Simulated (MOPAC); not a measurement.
# C6H11ClO2 (propyl 3-chloropropanoate): PM6-DH+

Wanted: a structure relaxation of C6H11ClO2 (propyl 3-chloropropanoate). 

The results are computed with MOPAC 23.2.5.

**Experimental background.**

From CRC Handbook of Chemistry and Physics, for the gas at 298.15 K: heat of formation -116.1 kcal/mol.

How close the calculation comes is told at the end.

**1. The system as given**

C6H11ClO2 has 20 atoms, charge 0, and is taken as a singlet. SMILES: `CCCOC(=O)CCCl`. The start is not the relaxed shape. The run starts from this shape.

Some bond lengths: C1–C2 1.535 Å, C2–C3 1.515 Å, C3–O4 1.414 Å, O4–C5 1.334 Å, C5–O6 1.207 Å, C5–C7 1.506 Å, C7–C8 1.537 Å, C8–Cl9 1.783 Å, C1–H10 1.102 Å, C1–H11 1.106 Å, C1–H12 1.066 Å, C2–H13 1.090 Å, C2–H14 1.085 Å, C3–H15 1.102 Å, C3–H16 1.090 Å, C7–H17 1.094 Å. Some angles: C1–C2–C3 111.3°, C2–C3–O4 109.0°, C3–O4–C5 117.7°, O4–C5–O6 122.8°, O4–C5–C7 111.8°, O6–C5–C7 125.4°, C5–C7–C8 108.0°, C7–C8–Cl9 109.5°, C1–C2–H13 109.4°, C1–C2–H14 111.3°.

**2. A geometry optimisation at PM6-DH+**

The input, c6h11clo2.mop:

```
PM6-DH+ DISP CYCLES=300 EF GRADIENTS MULLIK CHARGE=0 GNORM=0.02 AUX(PRECISION=6) T=10M THREADS=1

CCCOC(=O)CCCl
C     -2.726806 1    -1.819442 1    -1.240273 1
C     -1.258861 1    -1.541339 1    -0.887960 1
C     -1.048228 1    -0.089140 1    -0.510614 1
O      0.322205 1     0.120179 1    -0.234773 1
C      0.700903 1     1.343835 1     0.136626 1
O     -0.070507 1     2.267919 1     0.225105 1
C      2.177643 1     1.409413 1     0.426100 1
C      2.384852 1     1.084489 1     1.913890 1
Cl     4.124382 1     1.147045 1     2.300041 1
H     -3.035737 1    -1.191100 1    -2.090709 1
H     -2.824816 1    -2.886650 1    -1.512116 1
H     -3.358727 1    -1.598340 1    -0.410280 1
H     -0.629103 1    -1.781184 1    -1.744482 1
H     -0.919723 1    -2.182572 1    -0.081434 1
H     -1.653545 1     0.173643 1     0.371815 1
H     -1.351214 1     0.569654 1    -1.324321 1
H      2.541320 1     2.416969 1     0.203610 1
H      2.715396 1     0.691033 1    -0.202928 1
H      2.052309 1     0.060714 1     2.113220 1
H      1.873038 1     1.808415 1     2.546312 1
```

Started as:

```
$ mopac c6h11clo2.mop
```

c6h11clo2.out:

```text
MOPAC v23.2.5
PM6-DH+ CALCULATION RESULTS

 *  PM6-DH+    - CORRECT DISPERSION AND HYDROGEN BOND TERMS USING PM6-DH+
 *
 *
 *
 *                 CHARGE ON SYSTEM = 0
 *
 *
 *
 *  EF         - USE EF ROUTINE FOR MINIMUM SEARCH
 *  THREADS=1  - MULTI-THREADING NOT USED
 *  CYCLES=    - DO A MAXIMUM OF 300 STEPS
 *  GNORM      - EXIT WHEN GRADIENT NORM DROPS BELOW 0.020
 *  AUX        - OUTPUT AUXILIARY INFORMATION
 *  GRADIENTS  - ALL GRADIENTS TO BE PRINTED
 *  DISP       - PRINT DISPERSION AND HYDROGEN BOND ENERGIES
 *  MULLIK     - THE MULLIKEN ANALYSIS TO BE PERFORMED
PM6-DH+ DISP CYCLES=300 EF GRADIENTS MULLIK CHARGE=0 GNORM=0.02 AUX(PRECISION=6) T=10M THREADS=1

 CCCOC(=O)CCCl
   ATOM   CHEMICAL          X               Y               Z
  NUMBER   SYMBOL      (ANGSTROMS)     (ANGSTROMS)     (ANGSTROMS)

     1       C         -2.72680600  *  -1.81944200  *  -1.24027300  *
     2       C         -1.25886100  *  -1.54133900  *  -0.88796000  *
     3       C         -1.04822800  *  -0.08914000  *  -0.51061400  *
[... 16 lines of this table left out ...]
    20       H          1.87303800  *   1.80841500  *   2.54631200  *

          CARTESIAN COORDINATES

    NO.       ATOM           X           Y           Z

     1         C         -2.7268     -1.8194     -1.2403
     2         C         -1.2589     -1.5413     -0.8880
     3         C         -1.0482     -0.0891     -0.5106
[... 16 lines of this table left out ...]
    20         H          1.8730      1.8084      2.5463

 "Third-Generation Hydrogen-Bonding Corrections for Semiempirical QM Methods and Force Fields"

           Empirical Formula: C6 H11 O2 Cl  =    20 atoms

      MOLECULAR POINT GROUP   :   C1

      RHF CALCULATION, NO. OF DOUBLY OCCUPIED LEVELS = 27

          Geometry optimization using EF

          DIAGONAL MATRIX USED AS START HESSIAN

[... 22 lines left out ...]
 HEAT OF FORMATION IS ESSENTIALLY STATIONARY
[... 11 lines left out ...]
          FINAL HEAT OF FORMATION =       -121.96148 KCAL/MOL =    -510.28682 KJ/MOL
[... 1 line left out ...]
          TOTAL ENERGY            =     -39734.58980 KCAL/MOL = ELECTRONIC ENERGY + CORE-CORE REPULSION
[... 2 lines left out ...]
          DISPERSION ENERGY       =         -1.43274 KCAL/MOL
                              SUM =       -121.96148 KCAL/MOL = FINAL HEAT OF FORMATION
[... 1 line left out ...]
          TOTAL ENERGY            =      -1723.05489 EV
          ELECTRONIC ENERGY       =      -7839.09024 EV
[... 8 lines left out ...]
          MOLECULAR WEIGHT        =        150.6047         POINT GROUP:  C1
[... 13 lines left out ...]
       FINAL  POINT  AND  DERIVATIVES
[... 82 lines left out ...]
      MOLECULAR POINT GROUP   :   C1

                  EIGENVALUES
 -32.36641 -30.65552 -29.06863 -28.15311 -26.41771 -24.82110 -22.91068 -21.27313
 -20.37954 -18.14396 -17.30431 -16.91625 -16.00302 -15.71830 -14.87690 -14.72263
 -14.46253 -13.79840 -13.52014 -13.13340 -12.88973 -12.82868 -11.91151 -11.43169
 -11.28611 -10.92995 -10.89061   0.44059   0.49358   1.16236   2.57379   3.06665
   3.47201   3.66014   4.13250   4.36885   4.40413   4.91324   4.99434   5.12621
   5.35347   5.41613   5.44724   5.55733   5.81965   6.17358   6.52509  89.02190
  89.04524  89.06717  89.50463  89.50641

              NET ATOMIC CHARGES AND DIPOLE CONTRIBUTIONS

  ATOM NO.   TYPE          CHARGE      No. of ELECS.   s-Pop       p-Pop       d-Pop
    1          C          -0.453741        4.4537     1.08001     3.37373
    2          C          -0.281074        4.2811     1.08786     3.19322
    3          C           0.009752        3.9902     1.11312     2.87713
[... 16 lines of this table left out ...]
   20          H           0.166475        0.8335     0.83352
 DIPOLE           X         Y         Z       TOTAL
 POINT-CHG.    -1.403    -0.881    -1.795     2.443
 HYBRID         0.165    -0.013    -0.034     0.169
 SUM           -1.238    -0.895    -1.829     2.383

          ATOMIC ORBITAL ELECTRON POPULATIONS

     Atom    s        px        py        pz      x^2-y^2     xz        z^2       yz        xy
    1  C   1.08001   1.05317   1.16752   1.15305
    2  C   1.08786   1.03377   1.02065   1.13879
    3  C   1.11312   0.77489   1.02543   1.07681
[... 5 lines of this table left out ...]
    9 Cl   1.99108   1.18448   1.99170   1.98903   0.00272   0.00144   0.00097   0.00012   0.00132
   10  H   0.85118
   11  H   0.84619
   12  H   0.84790
   13  H   0.85133
   14  H   0.84444
   15  H   0.86043
   16  H   0.85676
   17  H   0.79581
   18  H   0.79634
   19  H   0.83100
   20  H   0.83352

           MULLIKEN POPULATION ANALYSIS

        MULLIKEN POPULATIONS AND CHARGES

      NO.  ATOM   POPULATION      CHARGE
        1    C     4.583613     -0.583613
        2    C     4.368800     -0.368800
        3    C     4.061247     -0.061247
[... 16 lines of this table left out ...]
       20    H     0.798759      0.201241

          Chemical-Potential Equalization

          Energy                    =                  NaN   kcal/mol
          Pot(1)                    =                  NaN   eV
          Dipole correction(1)      =                  NaN   au

 *                    *
 * JOB ENDED NORMALLY *
 *                    *

 TOTAL JOB TIME:             0.57 SECONDS

 == MOPAC DONE ==
```

Run time: 0.6 s. Hardware: 1 thread of Intel Xeon 6975P-C (Granite Rapids), shared host.

Step by step:

```tsv
step	energy from the first frame kept (eV)	largest force (eV/Å)
0	0.0000	2.1008
7	-0.1896	0.2380
14	-0.1977	0.0814
21	-0.2044	0.0643
28	-0.2070	0.0325
35	-0.2076	0.0139
42	-0.2083	0.1082
49	-0.2106	0.2614
56	-0.2161	0.0631
63	-0.2262	0.1212
70	-0.2319	0.2045
77	-0.2354	0.0634
84	-0.2524	0.0845
91	-0.2631	0.0915
98	-0.2668	0.0426
105	-0.2677	0.0219
112	-0.2697	0.0431
119	-0.2705	0.0262
126	-0.2710	0.0158
133	-0.2731	0.0257
140	-0.2733	0.0048
147	-0.2734	0.0010
154	-0.2734	0.0007
157	-0.2734	0.0013
```

After the run. Some bond lengths: C1–C2 1.524 Å, C2–C3 1.526 Å, C3–O4 1.463 Å, O4–C5 1.374 Å, C5–O6 1.208 Å, C5–C7 1.504 Å, C7–C8 1.520 Å, C8–Cl9 1.791 Å, C1–H10 1.096 Å, C1–H11 1.097 Å, C1–H12 1.097 Å, C2–H13 1.109 Å, C2–H14 1.111 Å, C3–H15 1.104 Å, C3–H16 1.105 Å, C7–H17 1.115 Å. Some angles: C1–C2–C3 110.9°, C2–C3–O4 109.0°, C3–O4–C5 118.2°, O4–C5–O6 122.6°, O4–C5–C7 108.2°, O6–C5–C7 129.2°, C5–C7–C8 111.0°, C7–C8–Cl9 108.3°, C1–C2–H13 110.5°, C1–C2–H14 110.2°.

**3. Outcome**

At PM6-DH+:

| quantity | value |
| --- | --- |
| total energy at the end | -63.32110 Eh |
| dipole moment | 2.38 D |
| HOMO energy | -10.89 eV |
| LUMO energy | 0.44 eV |
| HOMO–LUMO gap | 11.33 eV |
| dispersion energy | -5.99 kJ/mol |
| heat of formation | -122.0 kcal/mol |

What this shows: At the final geometry: Some bond lengths: C1–C2 1.524 Å, C2–C3 1.526 Å, C3–O4 1.463 Å, O4–C5 1.374 Å, C5–O6 1.208 Å, C5–C7 1.504 Å, C7–C8 1.520 Å, C8–Cl9 1.791 Å, C1–H10 1.096 Å, C1–H11 1.097 Å, C1–H12 1.097 Å, C2–H13 1.109 Å, C2–H14 1.111 Å, C3–H15 1.104 Å, C3–H16 1.105 Å, C7–H17 1.115 Å. Some angles: C1–C2–C3 110.9°, C2–C3–O4 109.0°, C3–O4–C5 118.2°, O4–C5–O6 122.6°, O4–C5–C7 108.2°, O6–C5–C7 129.2°, C5–C7–C8 111.0°, C7–C8–Cl9 108.3°, C1–C2–H13 110.5°, C1–C2–H14 110.2°. The optimisation took 157 steps and changed the energy by -0.273 eV. Mulliken charges run from -0.58 on C1 to +0.68 on C5. The measured heat of formation at 298 K is -116.1 kcal/mol (CRC Handbook of Chemistry and Physics); the method is off by -5.9 kcal/mol.
